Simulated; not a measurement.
# GaP2H (triplet): PBE, r2SCAN, PBE0, B3LYP, BHLYP over vertical spin and charge gaps and displaced geometries, cc-pVDZ, part 2 of 3

Gaussian basis; cc-pVDZ, all electrons in the functionals.

## (15) r2SCAN, displaced geometry v2

in.yaml

```yaml
crystal:
  periodic: [false, false, false]
  atoms:
    - {symbol: Ga, position_ang: [0.059132, -0.173279, 1.294332]}
    - {symbol: P, position_ang: [-0.105742, 0.983582, -0.697076]}
    - {symbol: P, position_ang: [-0.029122, -0.602386, -2.113168]}
    - {symbol: H, position_ang: [0.053987, 0.272304, -3.175660]}
basis:
  gaussian: {orbitals: cc-pVDZ}
magnetization: {spin_polarized: true, initial_magnetization: 2}
hamiltonian: {xc: {name: r2SCAN}}
output: {forces: true}
```

Started as:

```bash
dft run in.yaml --threads 1 --pin off --events-out ev --progress --plain --max-ram 2393MiB
```

Standard output:

```text
Functional definition: r2SCAN
  name "r2SCAN"
  cite "Furness, Kaplan, Ning, Perdew & Sun, J. Phys. Chem. Lett. 11, 8208 (2020) doi:10.1021/acs.jpclett.0c02405"
  cite "Furness, Kaplan, Ning, Perdew & Sun, J. Phys. Chem. Lett. 11, 9248 (2020) doi:10.1021/acs.jpclett.0c03077"
  parent r2scan
  parameter k0 = 0.174
  parameter k1 = 0.065
  parameter a1 = 4.9479
  exchange = r2scan_x(k0 = k0, k1 = k1, a1 = a1)
  correlation = r2scan_c
753 factors; integrals over basis functions are off by at most 1.1e-3 eV
mean field evaluation 1: about -70965.3816 eV, gradient 1.6e1 eV
mean field evaluation 2: about -70926.7219 eV, gradient 6.2e1 eV
mean field evaluation 4: about -70966.9551 eV, gradient 9.8e0 eV
mean field evaluation 8: about -70967.7941 eV, gradient 1.5e-1 eV
mean field evaluation 16: about -70967.7945 eV, gradient 5.1e-4 eV
mean field -70967.79450381 eV, -2608.0183443163 hartree, gradient 6.3e-5 eV, S^2 2.014591; 3 other end points of the search recorded, 0 dependent functions left out
the calculation of the forces begins
reference -70967.79451564 eV, -2608.0183447509 hartree; 32, 30 occupied and 36, 38 virtual orbitals, 753 factors
Total energy: -70967.79451564 eV, -2608.0183447509 hartree
Atom 0 at     0.059132    -0.173279     1.294332 Å, force     0.001905    -0.008127     0.072506 eV/Å
Atom 1 at    -0.105742     0.983582    -0.697076 Å, force     0.002760    -0.046767    -0.082297 eV/Å
Atom 2 at    -0.029122    -0.602386    -2.113168 Å, force    -0.085923    -0.828309     1.076350 eV/Å
Atom 3 at     0.053987     0.272304    -3.175660 Å, force     0.081258     0.883203    -1.066559 eV/Å
Dipole moment:     0.049776     0.013181     0.404607 e Å
```

It took 12 s on 1 thread of Arm Neoverse V2, shared host.

From the report: ⟨S²⟩ of the determinant 2.015 (pure triplet: 2.00).

From charge 0, triplet: +0.8 kcal/mol.

## (16) PBE0, charge 0, triplet

in.yaml

```yaml
crystal:
  periodic: [false, false, false]
  atoms:
    - {symbol: Ga, position_ang: [0.000000, -0.177541, 1.298000]}
    - {symbol: P, position_ang: [0.000000, 0.970946, -0.705002]}
    - {symbol: P, position_ang: [0.000000, -0.582598, -2.112914]}
    - {symbol: H, position_ang: [0.000000, 0.347362, -3.193620]}
basis:
  gaussian: {orbitals: cc-pVDZ}
magnetization: {spin_polarized: true, initial_magnetization: 2}
hamiltonian: {xc: {name: PBE0}}
output: {forces: true, orbitals: {seedname: orbitals}}
```

The command is unchanged.

Standard output:

```text
Functional definition: PBE0
  name "PBE0"
  cite "Adamo & Barone, J. Chem. Phys. 110, 6158 (1999) doi:10.1063/1.478522"
  cite "Perdew, Burke & Ernzerhof, Phys. Rev. Lett. 77, 3865 (1996) doi:10.1103/PhysRevLett.77.3865"
  parent pbe
  parameter a = 0.25
  parameter kappa = 0.804
  parameter beta = 0.06672455060314922
  exchange = (1 - a)*pbe_x(kappa = kappa, mu = beta*pi^2/3) + a*exact_x
  correlation = pbe_c(beta = beta)
753 factors; integrals over basis functions are off by at most 1.2e-3 eV
mean field evaluation 1: about -70953.7098 eV, gradient 1.4e1 eV
mean field evaluation 2: about -70943.8836 eV, gradient 3.5e1 eV
mean field evaluation 4: about -70955.5674 eV, gradient 2.5e0 eV
mean field evaluation 8: about -70955.7055 eV, gradient 3.1e-1 eV
mean field evaluation 16: about -70955.7070 eV, gradient 1.1e-3 eV
mean field evaluation 32: about -70955.5666 eV, gradient 1.5e0 eV
mean field -70955.70702387 eV, -2607.5741376216 hartree, gradient 5.6e-5 eV, S^2 2.013753; 4 other end points of the search recorded, 0 dependent functions left out
the calculation of the forces begins
reference -70955.70704818 eV, -2607.5741385150 hartree; 32, 30 occupied and 36, 38 virtual orbitals, 753 factors
Total energy: -70955.70704818 eV, -2607.5741385150 hartree
Atom 0 at     0.000000    -0.177541     1.298000 Å, force     0.000000    -0.048225     0.126805 eV/Å
Atom 1 at     0.000000     0.970946    -0.705002 Å, force     0.000000     0.349151     0.196704 eV/Å
Atom 2 at     0.000000    -0.582598    -2.112914 Å, force    -0.000000    -0.467605    -0.097693 eV/Å
Atom 3 at     0.000000     0.347362    -3.193620 Å, force     0.000000     0.166678    -0.225815 eV/Å
Dipole moment:    -0.000000    -0.003440     0.469138 e Å
```

Run time: 6 s. Hardware: 1 thread of Arm Neoverse V2, shared host.

From the report: ⟨S²⟩ of the determinant 2.014 (pure triplet: 2.00).

## (17) PBE0, charge 0, singlet

in.yaml, as its differences from that of step 16:

```diff
@@ -9,3 +9,3 @@
   gaussian: {orbitals: cc-pVDZ}
-magnetization: {spin_polarized: true, initial_magnetization: 2}
+magnetization: {spin_polarized: true, initial_magnetization: 0}
 hamiltonian: {xc: {name: PBE0}}
```

The command is unchanged.

Standard output, shortened:

```text
Functional definition: PBE0
  name "PBE0"
  cite "Adamo & Barone, J. Chem. Phys. 110, 6158 (1999) doi:10.1063/1.478522"
  cite "Perdew, Burke & Ernzerhof, Phys. Rev. Lett. 77, 3865 (1996) doi:10.1103/PhysRevLett.77.3865"
  parent pbe
[...]
753 factors; integrals over basis functions are off by at most 1.2e-3 eV
[...]
Total energy: -70956.24485280 eV, -2607.5939024702 hartree
Atom 0 at     0.000000    -0.177541     1.298000 Å, force    -0.000000    -0.912886     1.190354 eV/Å
Atom 1 at     0.000000     0.970946    -0.705002 Å, force     0.000000     0.253292    -1.828747 eV/Å
Atom 2 at     0.000000    -0.582598    -2.112914 Å, force    -0.000000     0.654534     1.072554 eV/Å
Atom 3 at     0.000000     0.347362    -3.193620 Å, force     0.000000     0.005059    -0.434161 eV/Å
Dipole moment:    -0.000000    -0.035476     0.019118 e Å
```

It took 8.5 s on 1 thread of Arm Neoverse V2, shared host.

From the report: ⟨S²⟩ of the determinant 0.000 (pure singlet: 0.00).

From charge 0, triplet: -12.4 kcal/mol.

## (18) PBE0, charge 0, quintet

in.yaml, as its differences from that of step 17:

```diff
@@ -9,3 +9,3 @@
   gaussian: {orbitals: cc-pVDZ}
-magnetization: {spin_polarized: true, initial_magnetization: 0}
+magnetization: {spin_polarized: true, initial_magnetization: 4}
 hamiltonian: {xc: {name: PBE0}}
```

The command is unchanged.

Standard output:

```text
Functional definition: PBE0
  name "PBE0"
  cite "Adamo & Barone, J. Chem. Phys. 110, 6158 (1999) doi:10.1063/1.478522"
  cite "Perdew, Burke & Ernzerhof, Phys. Rev. Lett. 77, 3865 (1996) doi:10.1103/PhysRevLett.77.3865"
  parent pbe
  parameter a = 0.25
  parameter kappa = 0.804
  parameter beta = 0.06672455060314922
  exchange = (1 - a)*pbe_x(kappa = kappa, mu = beta*pi^2/3) + a*exact_x
  correlation = pbe_c(beta = beta)
753 factors; integrals over basis functions are off by at most 1.2e-3 eV
mean field evaluation 1: about -70951.6869 eV, gradient 9.2e0 eV
mean field evaluation 2: about -70951.0735 eV, gradient 1.3e1 eV
mean field evaluation 4: about -70952.5143 eV, gradient 1.4e0 eV
mean field evaluation 8: about -70952.6264 eV, gradient 8.2e-2 eV
mean field evaluation 16: about -70952.6265 eV, gradient 1.1e-3 eV
mean field evaluation 32: about -70952.8528 eV, gradient 1.1e-1 eV
mean field -70952.85324190 eV, -2607.4692630685 hartree, gradient 2.7e-6 eV, S^2 6.013051; 3 other end points of the search recorded, 0 dependent functions left out
the calculation of the forces begins
reference -70952.85326854 eV, -2607.4692640477 hartree; 33, 29 occupied and 35, 39 virtual orbitals, 753 factors
Total energy: -70952.85326854 eV, -2607.4692640477 hartree
Atom 0 at     0.000000    -0.177541     1.298000 Å, force     0.000000    -0.446658     0.968044 eV/Å
Atom 1 at     0.000000     0.970946    -0.705002 Å, force    -0.000000     2.794983     1.458710 eV/Å
Atom 2 at     0.000000    -0.582598    -2.112914 Å, force     0.000000    -2.546442    -1.931235 eV/Å
Atom 3 at     0.000000     0.347362    -3.193620 Å, force     0.000000     0.198118    -0.495519 eV/Å
Dipole moment:    -0.000000     0.076979    -0.200104 e Å
```

It took 14 s on 1 thread of Arm Neoverse V2, shared host.

From the report: ⟨S²⟩ of the determinant 6.013 (pure quintet: 6.00).

From charge 0, triplet: +65.8 kcal/mol.

## (19) PBE0, charge 1, doublet

in.yaml, as its differences from that of step 18:

```diff
@@ -9,4 +9,5 @@
   gaussian: {orbitals: cc-pVDZ}
-magnetization: {spin_polarized: true, initial_magnetization: 4}
+total_charge: 1
+magnetization: {spin_polarized: true, initial_magnetization: 1}
 hamiltonian: {xc: {name: PBE0}}
-output: {forces: true, orbitals: {seedname: orbitals}}
+output: {orbitals: {seedname: orbitals}}
```

Same command.

Standard output, shortened:

```text
Functional definition: PBE0
  name "PBE0"
  cite "Adamo & Barone, J. Chem. Phys. 110, 6158 (1999) doi:10.1063/1.478522"
  cite "Perdew, Burke & Ernzerhof, Phys. Rev. Lett. 77, 3865 (1996) doi:10.1103/PhysRevLett.77.3865"
  parent pbe
[...]
753 factors; integrals over basis functions are off by at most 1.2e-3 eV
[...]
mean field -70948.84193388 eV, -2607.3218502177 hartree, gradient 1.6e-5 eV, S^2 0.782363; 5 other end points of the search recorded, 0 dependent functions left out
reference -70948.84195901 eV, -2607.3218511413 hartree; 31, 30 occupied and 37, 38 virtual orbitals, 753 factors
Total energy: -70948.84195901 eV, -2607.3218511413 hartree
```

Wall time 13 s (1 thread of Arm Neoverse V2, shared host).

From the report: ⟨S²⟩ of the determinant 0.782 (pure doublet: 0.75).

From charge 0, triplet: +158.3 kcal/mol.

## (20) PBE0, charge 1, quartet

in.yaml, as its differences from that of step 19:

```diff
@@ -10,3 +10,3 @@
 total_charge: 1
-magnetization: {spin_polarized: true, initial_magnetization: 1}
+magnetization: {spin_polarized: true, initial_magnetization: 3}
 hamiltonian: {xc: {name: PBE0}}
```

The command is unchanged.

Standard output, shortened:

```text
Functional definition: PBE0
  name "PBE0"
  cite "Adamo & Barone, J. Chem. Phys. 110, 6158 (1999) doi:10.1063/1.478522"
  cite "Perdew, Burke & Ernzerhof, Phys. Rev. Lett. 77, 3865 (1996) doi:10.1103/PhysRevLett.77.3865"
  parent pbe
[...]
753 factors; integrals over basis functions are off by at most 1.2e-3 eV
[...]
mean field -70947.12175286 eV, -2607.2586347313 hartree, gradient 5.9e-6 eV, S^2 3.765926; 2 other end points of the search recorded, 0 dependent functions left out
reference -70947.12177955 eV, -2607.2586357122 hartree; 32, 29 occupied and 36, 39 virtual orbitals, 753 factors
Total energy: -70947.12177955 eV, -2607.2586357122 hartree
```

It took 11 s on 1 thread of Arm Neoverse V2, shared host.

From the report: ⟨S²⟩ of the determinant 3.766 (pure quartet: 3.75).

From charge 0, triplet: +198.0 kcal/mol.

Orbitals, density, ELF and potential are computed afterwards from the orbital file.

Frontier orbitals at PBE0/cc-pVDZ (alpha spin), with the share of their density that lies nearest to each atom:

| orbital | energy (eV) | lies on |
| --- | --- | --- |
| HOMO | -11.28 | P3 54 %; P2 31 %; Ga1 8 % |
| LUMO | -7.46 | Ga1 80 %; P2, P3 about 9 % each |

ELF in a plane through or near 4 of the atoms.

Ten even steps from '0' (0.00) to '9' (1.00):
```
0000000000000000000000000000
0000000000111000000000000000
0000000012555420000011000000
0000000025788640000255520000
0000000157999861002578986100
0000000158999871003456899400
0000000257333772012223589830
0000001365263662122222379950
0000026887274674332576258970
0000059999322885542545247970
0000079999857842472254147950
0000079999647424174211258730
0000049997237168266322256300
0000015752047413176311232000
0000000000047888885200000000
0000000000036899974100000000
0000000000024677752100000000
0000000000012455531000000000
0000000000000111100000000000
0000000000000000000000000000
```
The map spans 10.2 Å across and 6.9 Å up, centred on the molecule. Atoms in the plane (x, y in Å): Ga1 (2.5, 0.3), P2 (0.5, -0.8), P3 (-0.9, 0.7), H4 (-2.0, -0.2).

On the surface of density 0.002 e/bohr³ the electrostatic potential runs from 3.82 V near P3 to 7.08 V near Ga1.

The spin density lies nearest to P2 46 %; P3 31 %; Ga1 17 %.

## (21) PBE0, displaced geometry v1

in.yaml

```yaml
crystal:
  periodic: [false, false, false]
  atoms:
    - {symbol: Ga, position_ang: [-0.010385, -0.183701, 1.313337]}
    - {symbol: P, position_ang: [-0.011219, 0.948644, -0.700818]}
    - {symbol: P, position_ang: [0.036745, -0.545590, -2.151343]}
    - {symbol: H, position_ang: [-0.066031, 0.321555, -3.202247]}
basis:
  gaussian: {orbitals: cc-pVDZ}
magnetization: {spin_polarized: true, initial_magnetization: 2}
hamiltonian: {xc: {name: PBE0}}
output: {forces: true, orbitals: {seedname: orbitals}}
```

Same command.

Standard output:

```text
Functional definition: PBE0
  name "PBE0"
  cite "Adamo & Barone, J. Chem. Phys. 110, 6158 (1999) doi:10.1063/1.478522"
  cite "Perdew, Burke & Ernzerhof, Phys. Rev. Lett. 77, 3865 (1996) doi:10.1103/PhysRevLett.77.3865"
  parent pbe
  parameter a = 0.25
  parameter kappa = 0.804
  parameter beta = 0.06672455060314922
  exchange = (1 - a)*pbe_x(kappa = kappa, mu = beta*pi^2/3) + a*exact_x
  correlation = pbe_c(beta = beta)
753 factors; integrals over basis functions are off by at most 1.1e-3 eV
mean field evaluation 1: about -70953.5602 eV, gradient 1.4e1 eV
mean field evaluation 2: about -70942.4388 eV, gradient 3.7e1 eV
mean field evaluation 4: about -70955.4794 eV, gradient 3.0e0 eV
mean field evaluation 8: about -70955.6413 eV, gradient 3.0e-1 eV
mean field evaluation 16: about -70955.6427 eV, gradient 8.0e-4 eV
mean field evaluation 32: about -70955.4342 eV, gradient 1.7e0 eV
mean field -70955.64274644 eV, -2607.5717754696 hartree, gradient 6.4e-5 eV, S^2 2.014234; 4 other end points of the search recorded, 0 dependent functions left out
the calculation of the forces begins
reference -70955.64277073 eV, -2607.5717763623 hartree; 32, 30 occupied and 36, 38 virtual orbitals, 753 factors
Total energy: -70955.64277073 eV, -2607.5717763623 hartree
Atom 0 at    -0.010385    -0.183701     1.313337 Å, force     0.001634    -0.091589     0.166995 eV/Å
Atom 1 at    -0.011219     0.948644    -0.700818 Å, force    -0.017688     0.505489     0.176882 eV/Å
Atom 2 at     0.036745    -0.545590    -2.151343 Å, force     0.144606    -1.556057     0.935189 eV/Å
Atom 3 at    -0.066031     0.321555    -3.202247 Å, force    -0.128552     1.142157    -1.279066 eV/Å
Dipole moment:    -0.024132     0.006790     0.439069 e Å
```

Wall time 6 s (1 thread of Arm Neoverse V2, shared host).

From the report: ⟨S²⟩ of the determinant 2.014 (pure triplet: 2.00).

From charge 0, triplet: +1.5 kcal/mol.

## (22) PBE0, displaced geometry v2

in.yaml

```yaml
crystal:
  periodic: [false, false, false]
  atoms:
    - {symbol: Ga, position_ang: [0.059132, -0.173279, 1.294332]}
    - {symbol: P, position_ang: [-0.105742, 0.983582, -0.697076]}
    - {symbol: P, position_ang: [-0.029122, -0.602386, -2.113168]}
    - {symbol: H, position_ang: [0.053987, 0.272304, -3.175660]}
basis:
  gaussian: {orbitals: cc-pVDZ}
magnetization: {spin_polarized: true, initial_magnetization: 2}
hamiltonian: {xc: {name: PBE0}}
output: {forces: true, orbitals: {seedname: orbitals}}
```

Same command.

Standard output:

```text
Functional definition: PBE0
  name "PBE0"
  cite "Adamo & Barone, J. Chem. Phys. 110, 6158 (1999) doi:10.1063/1.478522"
  cite "Perdew, Burke & Ernzerhof, Phys. Rev. Lett. 77, 3865 (1996) doi:10.1103/PhysRevLett.77.3865"
  parent pbe
  parameter a = 0.25
  parameter kappa = 0.804
  parameter beta = 0.06672455060314922
  exchange = (1 - a)*pbe_x(kappa = kappa, mu = beta*pi^2/3) + a*exact_x
  correlation = pbe_c(beta = beta)
753 factors; integrals over basis functions are off by at most 1.1e-3 eV
mean field evaluation 1: about -70953.6594 eV, gradient 1.4e1 eV
mean field evaluation 2: about -70943.3153 eV, gradient 3.6e1 eV
mean field evaluation 4: about -70955.5206 eV, gradient 2.9e0 eV
mean field evaluation 8: about -70955.6727 eV, gradient 3.2e-1 eV
mean field evaluation 16: about -70955.6744 eV, gradient 1.2e-3 eV
mean field evaluation 32: about -70955.5786 eV, gradient 1.0e0 eV
mean field -70955.67441263 eV, -2607.5729391805 hartree, gradient 5.4e-5 eV, S^2 2.013298; 2 other end points of the search recorded, 0 dependent functions left out
the calculation of the forces begins
reference -70955.67443682 eV, -2607.5729400696 hartree; 32, 30 occupied and 36, 38 virtual orbitals, 753 factors
Total energy: -70955.67443682 eV, -2607.5729400696 hartree
Atom 0 at     0.059132    -0.173279     1.294332 Å, force     0.009616    -0.053868     0.090977 eV/Å
Atom 1 at    -0.105742     0.983582    -0.697076 Å, force    -0.007395     0.033518    -0.134478 eV/Å
Atom 2 at    -0.029122    -0.602386    -2.113168 Å, force    -0.088553    -0.884909     1.099517 eV/Å
Atom 3 at     0.053987     0.272304    -3.175660 Å, force     0.086331     0.905260    -1.056015 eV/Å
Dipole moment:     0.053349     0.000383     0.468726 e Å
```

Run time: 6.5 s. Hardware: 1 thread of Arm Neoverse V2, shared host.

From the report: ⟨S²⟩ of the determinant 2.013 (pure triplet: 2.00).

From charge 0, triplet: +0.8 kcal/mol.

## (23) B3LYP, charge 0, triplet

in.yaml

```yaml
crystal:
  periodic: [false, false, false]
  atoms:
    - {symbol: Ga, position_ang: [0.000000, -0.177541, 1.298000]}
    - {symbol: P, position_ang: [0.000000, 0.970946, -0.705002]}
    - {symbol: P, position_ang: [0.000000, -0.582598, -2.112914]}
    - {symbol: H, position_ang: [0.000000, 0.347362, -3.193620]}
basis:
  gaussian: {orbitals: cc-pVDZ}
magnetization: {spin_polarized: true, initial_magnetization: 2}
hamiltonian: {xc: {name: B3LYP}}
```

Same command.

Standard output, shortened:

```text
Functional definition: B3LYP
  name "B3LYP"
  cite "Stephens, Devlin, Chabalowski & Frisch, J. Phys. Chem. 98, 11623 (1994) doi:10.1021/j100096a001"
  cite "Becke, Phys. Rev. A 38, 3098 (1988) doi:10.1103/PhysRevA.38.3098"
  cite "Lee, Yang & Parr, Phys. Rev. B 37, 785 (1988) doi:10.1103/PhysRevB.37.785"
  cite "Vosko, Wilk & Nusair, Can. J. Phys. 58, 1200 (1980) doi:10.1139/p80-159"
[...]
753 factors; integrals over basis functions are off by at most 1.2e-3 eV
[...]
mean field -70971.92556905 eV, -2608.1701581635 hartree, gradient 6.1e-5 eV, S^2 2.008899; 3 other end points of the search recorded, 0 dependent functions left out
reference -70971.92578670 eV, -2608.1701661620 hartree; 32, 30 occupied and 36, 38 virtual orbitals, 753 factors
Total energy: -70971.92578670 eV, -2608.1701661620 hartree
```

Wall time 4.7 s (1 thread of Arm Neoverse V2, shared host).

From the report: ⟨S²⟩ of the determinant 2.009 (pure triplet: 2.00).

## (24) B3LYP, charge 0, singlet

in.yaml, as its differences from that of step 23:

```diff
@@ -9,3 +9,3 @@
   gaussian: {orbitals: cc-pVDZ}
-magnetization: {spin_polarized: true, initial_magnetization: 2}
+magnetization: {spin_polarized: true, initial_magnetization: 0}
 hamiltonian: {xc: {name: B3LYP}}
```

Same command.

Standard output, shortened:

```text
Functional definition: B3LYP
  name "B3LYP"
  cite "Stephens, Devlin, Chabalowski & Frisch, J. Phys. Chem. 98, 11623 (1994) doi:10.1021/j100096a001"
  cite "Becke, Phys. Rev. A 38, 3098 (1988) doi:10.1103/PhysRevA.38.3098"
  cite "Lee, Yang & Parr, Phys. Rev. B 37, 785 (1988) doi:10.1103/PhysRevB.37.785"
  cite "Vosko, Wilk & Nusair, Can. J. Phys. 58, 1200 (1980) doi:10.1139/p80-159"
[...]
753 factors; integrals over basis functions are off by at most 1.2e-3 eV
[...]
mean field -70972.54465011 eV, -2608.1929089730 hartree, gradient 5.6e-6 eV, S^2 0.000000; 6 other end points of the search recorded, 0 dependent functions left out
reference -70972.54486837 eV, -2608.1929169939 hartree; 31, 31 occupied and 37, 37 virtual orbitals, 753 factors
Total energy: -70972.54486837 eV, -2608.1929169939 hartree
```

It took 12 s on 1 thread of Arm Neoverse V2, shared host.

From the report: ⟨S²⟩ of the determinant 0.000 (pure singlet: 0.00).

From charge 0, triplet: -14.3 kcal/mol.

## (25) B3LYP, charge 0, quintet

in.yaml, as its differences from that of step 24:

```diff
@@ -9,3 +9,3 @@
   gaussian: {orbitals: cc-pVDZ}
-magnetization: {spin_polarized: true, initial_magnetization: 0}
+magnetization: {spin_polarized: true, initial_magnetization: 4}
 hamiltonian: {xc: {name: B3LYP}}
```

The command is unchanged.

Standard output, shortened:

```text
Functional definition: B3LYP
  name "B3LYP"
  cite "Stephens, Devlin, Chabalowski & Frisch, J. Phys. Chem. 98, 11623 (1994) doi:10.1021/j100096a001"
  cite "Becke, Phys. Rev. A 38, 3098 (1988) doi:10.1103/PhysRevA.38.3098"
  cite "Lee, Yang & Parr, Phys. Rev. B 37, 785 (1988) doi:10.1103/PhysRevB.37.785"
  cite "Vosko, Wilk & Nusair, Can. J. Phys. 58, 1200 (1980) doi:10.1139/p80-159"
[...]
753 factors; integrals over basis functions are off by at most 1.2e-3 eV
[...]
mean field -70968.88852511 eV, -2608.0585488574 hartree, gradient 2.5e-6 eV, S^2 6.009058; 8 other end points of the search recorded, 0 dependent functions left out
reference -70968.88874817 eV, -2608.0585570549 hartree; 33, 29 occupied and 35, 39 virtual orbitals, 753 factors
Total energy: -70968.88874817 eV, -2608.0585570549 hartree
```

It took 18 s on 1 thread of Arm Neoverse V2, shared host.

From the report: ⟨S²⟩ of the determinant 6.009 (pure quintet: 6.00).

From charge 0, triplet: +70.0 kcal/mol.

## (26) B3LYP, charge 1, doublet

in.yaml, as its differences from that of step 25:

```diff
@@ -9,3 +9,4 @@
   gaussian: {orbitals: cc-pVDZ}
-magnetization: {spin_polarized: true, initial_magnetization: 4}
+total_charge: 1
+magnetization: {spin_polarized: true, initial_magnetization: 1}
 hamiltonian: {xc: {name: B3LYP}}
```

The command is unchanged.

Standard output, shortened:

```text
Functional definition: B3LYP
  name "B3LYP"
  cite "Stephens, Devlin, Chabalowski & Frisch, J. Phys. Chem. 98, 11623 (1994) doi:10.1021/j100096a001"
  cite "Becke, Phys. Rev. A 38, 3098 (1988) doi:10.1103/PhysRevA.38.3098"
  cite "Lee, Yang & Parr, Phys. Rev. B 37, 785 (1988) doi:10.1103/PhysRevB.37.785"
  cite "Vosko, Wilk & Nusair, Can. J. Phys. 58, 1200 (1980) doi:10.1139/p80-159"
[...]
753 factors; integrals over basis functions are off by at most 1.2e-3 eV
[...]
mean field -70965.14349475 eV, -2607.9209215303 hartree, gradient 3.4e-5 eV, S^2 0.766320; 4 other end points of the search recorded, 0 dependent functions left out
reference -70965.14371452 eV, -2607.9209296067 hartree; 31, 30 occupied and 37, 38 virtual orbitals, 753 factors
Total energy: -70965.14371452 eV, -2607.9209296067 hartree
```

It took 11 s on 1 thread of Arm Neoverse V2, shared host.

From the report: ⟨S²⟩ of the determinant 0.766 (pure doublet: 0.75).

From charge 0, triplet: +156.4 kcal/mol.

(Part 2 of 3 ends here.)
